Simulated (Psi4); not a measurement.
# BLYP/cc-pVDZ run of AsF3 (SMILES F[As](F)F)

Aim: the energy change on altering one bond length of AsF3 at BLYP/cc-pVDZ, from 2 runs. 

Program for the calculation: Psi4 1.11.

20 further runs of the same task are left out: 19 that didn't finish, 1 set aside as unsound or not needed.

**What was measured.**

NIST CCCBDB quotes, for the gas: dipole moment 2.59 D.

The results are compared with them further down.

## (1) The structure to begin with

AsF3 has 4 atoms, charge 0, and is taken as a singlet. As SMILES, `F[As](F)F`. The coordinates come from a PBE0-D4/def2-TZVP relaxation.

Bond lengths: F1–As2 1.715 Å, As2–F3 1.715 Å, As2–F4 1.715 Å. Angles: F1–As2–F3 95.9°, F1–As2–F4 95.9°, F3–As2–F4 95.9°.

## (2) The energy at BLYP/cc-pVDZ

File calc.in:

```
memory 2.2 GB

molecule {
  0 1
  F
  As 1 R2
  F 2 R3 1 A3
  F 2 R4 3 A4 1 D4

  R2 = 1.715388
  R3 = 1.715367
  A3 = 95.902
  R4 = 1.715376
  A4 = 95.90342
  D4 = 96.58176
  symmetry c1
  no_reorient
  no_com
}

set {
  basis cc-pVDZ
  reference rks
  puream true
  e_convergence 1e-09
  d_convergence 1e-08
  scf_type pk
  dft_radial_points 99
  dft_spherical_points 590
}

energy_value, wavefunction = energy('blyp', return_wfn=True)
oeprop(wavefunction, 'QUADRUPOLE', 'LOWDIN_CHARGES', 'MAYER_INDICES', title='BLYP')
print_variables()
```

The run is started by

```
$ psi4 -i calc.in -o calc.out -n 1
```

calc.out, cut to the lines that bear on the results:

```text
[...]
  Running in c1 symmetry.
[...]
  Nuclear repulsion =  325.339971182471572
[...]
  Multiplicity = 1
[...]
  Nalpha       = 30
  Nbeta        = 30
[...]
    Number of basis functions: 69
[...]
   @RKS iter   1: -2535.14782394999293   -2.90014e+00   1.45003e-02 ADIIS/DIIS
[...]
   @RKS iter  10: -2535.47827284343066   -2.72848e-12   2.30485e-09 DIIS
[...]
    Orbital Energies [Eh]
    ---------------------
    Doubly Occupied:
       1A   -424.378573     2A    -53.349347     3A    -47.743923
       4A    -47.743923     5A    -47.742267     6A    -24.305437
       7A    -24.305408     8A    -24.305402     9A     -6.847119
      10A     -4.954735    11A     -4.954734    12A     -4.947961
      13A     -1.630082    14A     -1.630081    15A     -1.624404
      16A     -1.624404    17A     -1.621232    18A     -1.107754
      19A     -1.065049    20A     -1.065043    21A     -0.583854
      22A     -0.439474    23A     -0.439471    24A     -0.408560
      25A     -0.368243    26A     -0.368240    27A     -0.343209
      28A     -0.343205    29A     -0.334627    30A     -0.288743
[...]
  @RKS Final Energy: -2535.47827284343066
   => Energetics <=
    Nuclear Repulsion Energy =            325.3399711824715723
    One-Electron Energy =               -4178.9249754875181679
    Two-Electron Energy =                1432.6747107423900616
    DFT Exchange-Correlation Energy =    -114.5679792807735993
    Empirical Dispersion Energy =           0.0000000000000000
    VV10 Nonlocal Energy =                  0.0000000000000000
    Total Energy =                      -2535.4782728434306591
[...]
 Multipole Moments:
 ------------------------------------------------------------------------------------
     Multipole            Electronic (a.u.)      Nuclear  (a.u.)        Total (a.u.)
 ------------------------------------------------------------------------------------
 L = 1.  Multiply by 2.5417464519 to convert [e a0] to [Debye]
 Dipole X            :          1.7114716           -1.1496612            0.5618104
 Dipole Y            :          1.5253088           -1.0246158            0.5006930
 Dipole Z            :          1.3758526           -0.9241906            0.4516620
 Magnitude           :                                                    0.8776805
 L = 2.  Multiply by 1.3450342976 to convert [e a0^2] to [Debye ang]
 Quadrupole XX       :       -102.2843159           78.5122606          -23.7720553
 Quadrupole XY       :         23.5608950          -22.9811275            0.5797675
[...]
```

Run time: 40 s. Hardware: 1 thread of Intel Xeon at 2.50GHz (Skylake/Cascade Lake), shared host; peak memory 0.82 GiB.

## (3) The distorted shape

File job.json:

```json
{
  "schema_name": "qcschema_input",
  "schema_version": 1,
  "molecule": {
    "schema_name": "qcschema_molecule",
    "schema_version": 2,
    "symbols": ["F", "As", "F", "F"],
    "geometry": [-0.83801417, 0.98930375, 2.9969091, -0.87295898, -0.86405837, -0.23740629, 2.27517356, -1.63637054, -0.21304772, -0.55966129, 1.75287216, -2.12458129],
    "molecular_charge": 0,
    "molecular_multiplicity": 1,
    "fix_symmetry": "c1"
  },
  "driver": "energy",
  "model": {
    "method": "blyp",
    "basis": "cc-pVDZ"
  },
  "keywords": {
    "puream": true,
    "e_convergence": 1e-09,
    "d_convergence": 1e-08,
    "scf_type": "pk",
    "dft_radial_points": 99,
    "dft_spherical_points": 590
  }
}
```

The run is started by

```
$ psi4 --qcschema job.json -n 1 --memory 2200MB
```

stdout, cut to the lines that bear on the results:

```text
[...]
  Running in c1 symmetry.
[...]
  Nuclear repulsion =  310.979711829064627
[...]
  Multiplicity = 1
[...]
  Nalpha       = 30
  Nbeta        = 30
[...]
    Number of basis functions: 69
[...]
   @RKS iter   1: -2535.13752579607444   -3.09174e+00   1.45327e-02 ADIIS/DIIS
[...]
   @RKS iter  13: -2535.46860671685090   -1.36424e-12   9.15287e-10 DIIS
[...]
    Orbital Energies [Eh]
    ---------------------
    Doubly Occupied:
       1A   -424.396159     2A    -53.365977     3A    -47.760826
       4A    -47.760598     5A    -47.759200     6A    -24.321780
       7A    -24.321759     8A    -24.261674     9A     -6.860134
      10A     -4.967893    11A     -4.966912    12A     -4.961674
      13A     -1.642603    14A     -1.640915    15A     -1.637587
      16A     -1.636289    17A     -1.634396    18A     -1.109026
      19A     -1.078983    20A     -0.996837    21A     -0.590044
      22A     -0.446356    23A     -0.419728    24A     -0.408434
      25A     -0.366885    26A     -0.362815    27A     -0.354727
      28A     -0.305613    29A     -0.295044    30A     -0.287031
[...]
  @RKS Final Energy: -2535.46860671685090
   => Energetics <=
    Nuclear Repulsion Energy =            310.9797118290646267
    One-Electron Energy =               -4150.1284299890467082
    Two-Electron Energy =                1418.1711720912919645
    DFT Exchange-Correlation Energy =    -114.4910606481603139
    Empirical Dispersion Energy =           0.0000000000000000
    VV10 Nonlocal Energy =                  0.0000000000000000
    Total Energy =                      -2535.4686067168508998
[...]
 Multipole Moments:
 ------------------------------------------------------------------------------------
     Multipole            Electronic (a.u.)      Nuclear  (a.u.)        Total (a.u.)
 ------------------------------------------------------------------------------------
 L = 1.  Multiply by 2.5417464519 to convert [e a0] to [Debye]
 Dipole X            :         -1.8413230            1.2549048           -0.5864182
 Dipole Y            :         -2.1401987            1.3272642           -0.8129345
 Dipole Z            :         -1.0639326            0.4922529           -0.5716798
 Magnitude           :                                                    1.1539352
[...]
```

The result, in JSON:

```text
{
 "driver": "energy",
 "model": {
  "method": "blyp",
  "basis": "cc-pVDZ"
 },
 "success": true,
 "return_result": -2535.468606716851,
 "properties": {
  "calcinfo_nbasis": 69,
  "calcinfo_nmo": 69,
  "calcinfo_nalpha": 30,
  "calcinfo_nbeta": 30,
  "calcinfo_natom": 4,
  "nuclear_repulsion_energy": 310.9797118290646,
  "return_energy": -2535.468606716851,
  "scf_one_electron_energy": -4150.128429989047,
  "scf_two_electron_energy": 1418.171172091292,
  "scf_xc_energy": -114.49106064816031,
  "scf_dipole_moment": [-0.5864182241575724, -0.8129344671899519, -0.5716797536508667],
  "scf_total_energy": -2535.468606716851,
  "scf_iterations": 13
 }
}
```

It took 45 s on 1 thread of Intel Xeon at 2.50GHz (Skylake/Cascade Lake), shared host; peak memory 0.81 GiB.

## (4) What came out

Level: BLYP/cc-pVDZ.

| quantity | value |
| --- | --- |
| first shape: total energy | -2535.47827 Eh |
| first shape: dipole moment | 2.23 D |
| first shape: HOMO energy | -7.86 eV |
| first shape: LUMO energy | -1.26 eV |
| first shape: HOMO–LUMO gap | 6.60 eV |
| distorted shape: total energy | -2535.46861 Eh |
| distorted shape: dipole moment | 2.93 D |
| distorted shape: HOMO energy | -7.81 eV |
| distorted shape: LUMO energy | -2.38 eV |
| distorted shape: HOMO–LUMO gap | 5.43 eV |
| energy change with the F1–As2 bond stretched from 1.715 to 1.973 Å | 0.263 eV |

**Reading.** With the F1–As2 bond stretched from 1.715 to 1.973 Å the energy rises by 0.26 eV (6.1 kcal/mol). The first shape isn't relaxed at this level, so the change isn't measured from a minimum. The measured dipole moment is 2.59 D (NIST CCCBDB); the computed value is 0.36 D (14 %) too low.
